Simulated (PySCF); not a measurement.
# Se⁻ with other numerical set-ups

Which parts of the numerical set-up matter for Se⁻? Each run edits the base script.

The runs use PySCF 2.14.0; method and basis as typed in the scripts.

1 further run of the same task is left out (it didn't finish).

## 1. The atom

Se⁻: 1 atom, charge -1, spin multiplicity 2.

## 2. Base script

input.py reads:

```python
from pyscf import gto, dft

mol = gto.M(
    atom='Se 0 0 0',
    basis='6-311++g**',
    charge=-1,
    spin=1,
    verbose=4,
)
mf = dft.UKS(mol, xc='mn15')
mf.kernel()
mf.dip_moment()
print('orbital energies (hartree):', [e[max(0, n-3):n+3].round(4) for e, n in zip(mf.mo_energy, mol.nelec)])
```

Started as:

```console
OMP_NUM_THREADS=1 python input.py
```

Its log is not repeated here.

In short: E(SCF) = -2401.914150 Eh, 8 cycles, ⟨S²⟩ = 0.752.

## 3. Integration grid 6

Edit 1 changes integration grid: default → 6.

Changes to input.py since step 2:

```diff
@@ -10,2 +10,3 @@
 mf = dft.UKS(mol, xc='mn15')
+mf.grids.level = 6
 mf.kernel()
```

Started as:

```console
OMP_NUM_THREADS=1 python input.py
```

Standard output:

```text
PySCF version 2.14.0

[INPUT] verbose = 4
[INPUT] num. atoms = 1
[INPUT] num. electrons = 35
[INPUT] charge = -1
[INPUT] spin (= nelec alpha-beta = 2S) = 1
[INPUT] symmetry False subgroup None
[INPUT] Mole.unit = angstrom
[INPUT] Symbol           X                Y                Z      unit          X                Y                Z       unit  Magmom
[INPUT]  1 Se     0.000000000000   0.000000000000   0.000000000000 AA    0.000000000000   0.000000000000   0.000000000000 Bohr   0.0

nuclear repulsion = 0
number of shells = 18
number of NR pGTOs = 84
number of NR cGTOs = 44
basis = 6-311++g**
ecp = {}

******** <class 'pyscf.dft.uks.UKS'> ********
method = UKS
initial guess = minao
damping factor = 0
level_shift factor = 0
DIIS = <class 'pyscf.scf.diis.CDIIS'>
diis_start_cycle = 1
diis_space = 8
diis_damp = 0
SCF conv_tol = 1e-09
SCF conv_tol_grad = None
SCF max_cycles = 50
direct_scf = True
direct_scf_tol = 1e-13
number electrons alpha = 18  beta = 17
XC library pyscf.dft.libxc version 7.0.0
    S. Lehtola, C. Steigemann, M. J.T. Oliveira, and M. A.L. Marques.,  SoftwareX 7, 1–5 (2018)
XC functionals = mn15
    H. S. Yu, X. He, S. L. Li, and D. G. Truhlar.,  Chem. Sci. 7, 5032-5051 (2016)
    H. S. Yu, X. He, S. L. Li, and D. G. Truhlar.,  Chem. Sci. 7, 5032-5051 (2016)
radial grids:
    Treutler-Ahlrichs [JCP 102, 346 (1995); DOI:10.1063/1.469408] (M4) radial grids

becke partition: Becke, JCP 88, 2547 (1988); DOI:10.1063/1.454033
pruning grids: <function nwchem_prune>
grids dens level: 6
symmetrized grids: False
atomic radii adjust function: <function treutler_atomic_radii_adjust>
small_rho_cutoff = 0
Set gradient conv threshold to 3.16228e-05
tot grids = 63104
init E= -2398.78742866031
[... the frontier-level lines of each cycle are left out ...]

cycle= 1 E= -2401.85360622793  delta_E= -3.07  |g|= 2.74  |ddm|= 0.898
cycle= 2 E= -2401.88961181816  delta_E= -0.036  |g|= 0.589  |ddm|= 0.555
cycle= 3 E= -2401.90318734093  delta_E= -0.0136  |g|= 0.369  |ddm|= 0.227
cycle= 4 E= -2401.91390502474  delta_E= -0.0107  |g|= 0.0278  |ddm|= 0.103
cycle= 5 E= -2401.91415391757  delta_E= -0.000249  |g|= 0.00158  |ddm|= 0.0354
cycle= 6 E= -2401.91415547773  delta_E= -1.56e-06  |g|= 0.000138  |ddm|= 0.00286
cycle= 7 E= -2401.91415549677  delta_E= -1.9e-08  |g|= 1.48e-05  |ddm|= 0.000334
cycle= 8 E= -2401.91415549694  delta_E= -1.65e-10  |g|= 1.15e-06  |ddm|= 3.33e-05
Extra cycle  E= -2401.91415549694  delta_E= -1.36e-12  |g|= 3.32e-07  |ddm|= 2.99e-06
converged SCF energy = -2401.91415549694  <S^2> = 0.75213942  2S+1 = 2.0021383

WARN: System has nonzero charge -1; the dipole moment is origin-dependent.
Location of origin: [0. 0. 0.]

Dipole moment(X, Y, Z, Debye): -0.00000, -0.00000,  0.00000
orbital energies (hartree): [array([-0.0455, -0.007 , -0.007 ,  0.495 ,  0.5195,  0.5195]), array([-0.3567,  0.0069,  0.0069,  0.1397,  0.523 ,  0.523 ])]
```

Wall time 6.4 s (1 thread of Intel Xeon Platinum 8488C, shared host); peak memory 0.26 GiB.

This run: E(SCF) = -2401.914155 Eh (-0.0001 eV from the base), 8 cycles, ⟨S²⟩ = 0.752.

## 4. Spin-free X2C on

Edit 2 changes spin-free X2C: off → on.

Changes to input.py since step 2:

```diff
@@ -10,2 +10,3 @@
 mf = dft.UKS(mol, xc='mn15')
+mf = mf.sfx2c1e()
 mf.kernel()
```

Started as:

```console
OMP_NUM_THREADS=1 python input.py
```

Standard output:

```text
[... 19 set-up lines left out, the same as in an earlier log ...]
******** <class 'pyscf.x2c.sfx2c1e.sfX2C1eUKS'> ********
method = sfX2C1eUKS
[... 23 set-up lines left out, the same as in an earlier log ...]
grids dens level: 3
[... 4 set-up lines left out, the same as in an earlier log ...]
******** <class 'pyscf.x2c.sfx2c1e.SpinFreeX2CHelper'> ********
approx = 1e
xuncontract = 1
[... 1 set-up line left out, the same as in an earlier log ...]
tot grids = 20424
init E= -2426.48064384457
[... the frontier-level lines of each cycle are left out ...]

cycle= 1 E= -2426.97767541053  delta_E= -0.497  |g|= 0.437  |ddm|= 0.72
cycle= 2 E= -2427.00126238406  delta_E= -0.0236  |g|= 0.145  |ddm|= 0.625
cycle= 3 E= -2427.00874586617  delta_E= -0.00748  |g|= 0.0266  |ddm|= 0.255
cycle= 4 E= -2427.00920656737  delta_E= -0.000461  |g|= 0.0222  |ddm|= 0.0701
cycle= 5 E= -2427.00929360818  delta_E= -8.7e-05  |g|= 0.000655  |ddm|= 0.0159
cycle= 6 E= -2427.00929400976  delta_E= -4.02e-07  |g|= 5.79e-05  |ddm|= 0.00193
cycle= 7 E= -2427.00929401333  delta_E= -3.56e-09  |g|= 1.32e-05  |ddm|= 0.000166
cycle= 8 E= -2427.00929401352  delta_E= -1.91e-10  |g|= 1.68e-06  |ddm|= 3.69e-05
Extra cycle  E= -2427.00929401352  delta_E= -1.82e-12  |g|= 5.86e-07  |ddm|= 3.52e-06
converged SCF energy = -2427.00929401352  <S^2> = 0.75207195  2S+1 = 2.0020709
Dipole moment(X, Y, Z, Debye): -0.00000,  0.00000, -0.00000
orbital energies (hartree): [array([-0.0443, -0.0054, -0.0054,  0.495 ,  0.5098,  0.5191]), array([-0.3753,  0.0086,  0.0086,  0.1418,  0.5228,  0.5228])]
```

Run time: 2.5 s. Hardware: 1 thread of Intel Xeon Platinum 8488C, shared host.

This run: E(SCF) = -2427.009294 Eh, 8 cycles, ⟨S²⟩ = 0.752.

## 5. Cc-pcvdz

Edit 3 changes basis set: 6-311++g** → cc-pcvdz.

Changes to input.py since step 2:

```diff
@@ -4,3 +4,3 @@
     atom='Se 0 0 0',
-    basis='6-311++g**',
+    basis='cc-pcvdz',
     charge=-1,
```

Started as:

```console
OMP_NUM_THREADS=1 python input.py
```

Standard output:

```text
[... 13 set-up lines left out, the same as in an earlier log ...]
number of shells = 10
number of NR pGTOs = 93
number of NR cGTOs = 43
basis = cc-pcvdz
[... 33 set-up lines left out, the same as in an earlier log ...]
init E= -2400.71004589849
[... the frontier-level lines of each cycle are left out ...]

cycle= 1 E= -2401.82259554295  delta_E= -1.11  |g|= 0.388  |ddm|= 1.22
cycle= 2 E= -2401.84208238372  delta_E= -0.0195  |g|= 0.25  |ddm|= 0.446
cycle= 3 E= -2401.8483006889  delta_E= -0.00622  |g|= 0.026  |ddm|= 0.132
cycle= 4 E= -2401.84843170368  delta_E= -0.000131  |g|= 0.00968  |ddm|= 0.0276
cycle= 5 E= -2401.84845063334  delta_E= -1.89e-05  |g|= 0.000243  |ddm|= 0.0073
cycle= 6 E= -2401.84845068839  delta_E= -5.5e-08  |g|= 1.61e-05  |ddm|= 0.000343
cycle= 7 E= -2401.84845068856  delta_E= -1.69e-10  |g|= 1.16e-06  |ddm|= 2.61e-05
Extra cycle  E= -2401.84845068856  delta_E= -1.36e-12  |g|= 4.91e-07  |ddm|= 2.83e-06
converged SCF energy = -2401.84845068856  <S^2> = 0.75169104  2S+1 = 2.0016903

WARN: System has nonzero charge -1; the dipole moment is origin-dependent.
Location of origin: [0. 0. 0.]

Dipole moment(X, Y, Z, Debye):  0.00000,  0.00000, -0.00000
orbital energies (hartree): [array([-0.0188,  0.0191,  0.0191,  0.6709,  0.7124,  0.754 ]), array([-0.3291,  0.0333,  0.0333,  0.1697,  0.6937,  0.7565])]
```

Run time: 2.1 s. Hardware: 1 thread of Intel Xeon Platinum 8488C, shared host.

Outcome: E(SCF) = -2401.848451 Eh (+1.7878 eV from the base), 7 cycles, ⟨S²⟩ = 0.752.

## 6. Jorge-dzp-dkh (X2C on)

Edit 4 changes basis set: 6-311++g** → jorge-dzp-dkh; spin-free X2C: off → on.

Changes to input.py since step 2:

```diff
@@ -4,3 +4,3 @@
     atom='Se 0 0 0',
-    basis='6-311++g**',
+    basis='jorge-dzp-dkh',
     charge=-1,
@@ -10,2 +10,3 @@
 mf = dft.UKS(mol, xc='mn15')
+mf = mf.sfx2c1e()
 mf.kernel()
```

Started as:

```console
OMP_NUM_THREADS=1 python input.py
```

Standard output:

```text
[... 13 set-up lines left out, the same as in an earlier log ...]
number of shells = 17
number of NR pGTOs = 83
[... 1 set-up line left out, the same as in an earlier log ...]
basis = jorge-dzp-dkh
[... 37 set-up lines left out, the same as in an earlier log ...]
init E= -2431.11406704284
[... the frontier-level lines of each cycle are left out ...]

cycle= 1 E= -2431.43816366638  delta_E= -0.324  |g|= 0.485  |ddm|= 0.825
cycle= 2 E= -2431.45437736757  delta_E= -0.0162  |g|= 0.155  |ddm|= 0.592
cycle= 3 E= -2431.45896964574  delta_E= -0.00459  |g|= 0.124  |ddm|= 0.268
cycle= 4 E= -2431.46056507197  delta_E= -0.0016  |g|= 0.00987  |ddm|= 0.0546
cycle= 5 E= -2431.46060562472  delta_E= -4.06e-05  |g|= 0.000606  |ddm|= 0.0171
cycle= 6 E= -2431.46060569704  delta_E= -7.23e-08  |g|= 3.21e-05  |ddm|= 0.00068
cycle= 7 E= -2431.46060569787  delta_E= -8.35e-10  |g|= 4.36e-06  |ddm|= 9.86e-05
Extra cycle  E= -2431.46060569789  delta_E= -1.59e-11  |g|= 1.23e-06  |ddm|= 1.09e-05
converged SCF energy = -2431.46060569789  <S^2> = 0.75015851  2S+1 = 2.0001585
Dipole moment(X, Y, Z, Debye):  0.00000,  0.00000, -0.00000
orbital energies (hartree): [array([-0.001 ,  0.0381,  0.0381,  0.7385,  0.8817,  0.931 ]), array([-0.3293,  0.0532,  0.0532,  0.189 ,  0.7622,  0.9356])]
```

Wall time 2.2 s (1 thread of Intel Xeon Platinum 8488C, shared host).

This run: E(SCF) = -2431.460606 Eh, 7 cycles, ⟨S²⟩ = 0.750.

## 7. Side by side

```
                   run  E(SCF) (hartree)  from base (eV)  cycles  gap, α spin (eV)  functions
                  base      -2401.914150               0       8             13.66         44
    integration grid 6      -2401.914155         -0.0001       8             13.66         44
      spin-free X2C on      -2427.009294       -682.8736       8             13.62         44
              cc-pcvdz      -2401.848451         +1.7878       7             17.74         43
jorge-dzp-dkh (X2C on)      -2431.460606  not comparable       7             19.06         43
```

Wall time on 1 thread of Intel Xeon Platinum 8488C, shared host, start-up included: base 2.6 s; integration grid 6 6.4 s; spin-free X2C on 2.5 s; cc-pcvdz 2.1 s; jorge-dzp-dkh (X2C on) 2.2 s.

In words: The largest comparable shift of the SCF energy, -682.874 eV, comes with the run “spin-free X2C on”. Scalar relativity lowers the total energy by 682.87 eV, nearly all of it in the inner shells; a basis contracted without relativity catches only part of it. cc-pcvdz (43 functions) gives an energy 1.79 eV higher than 6-311++g** (44).
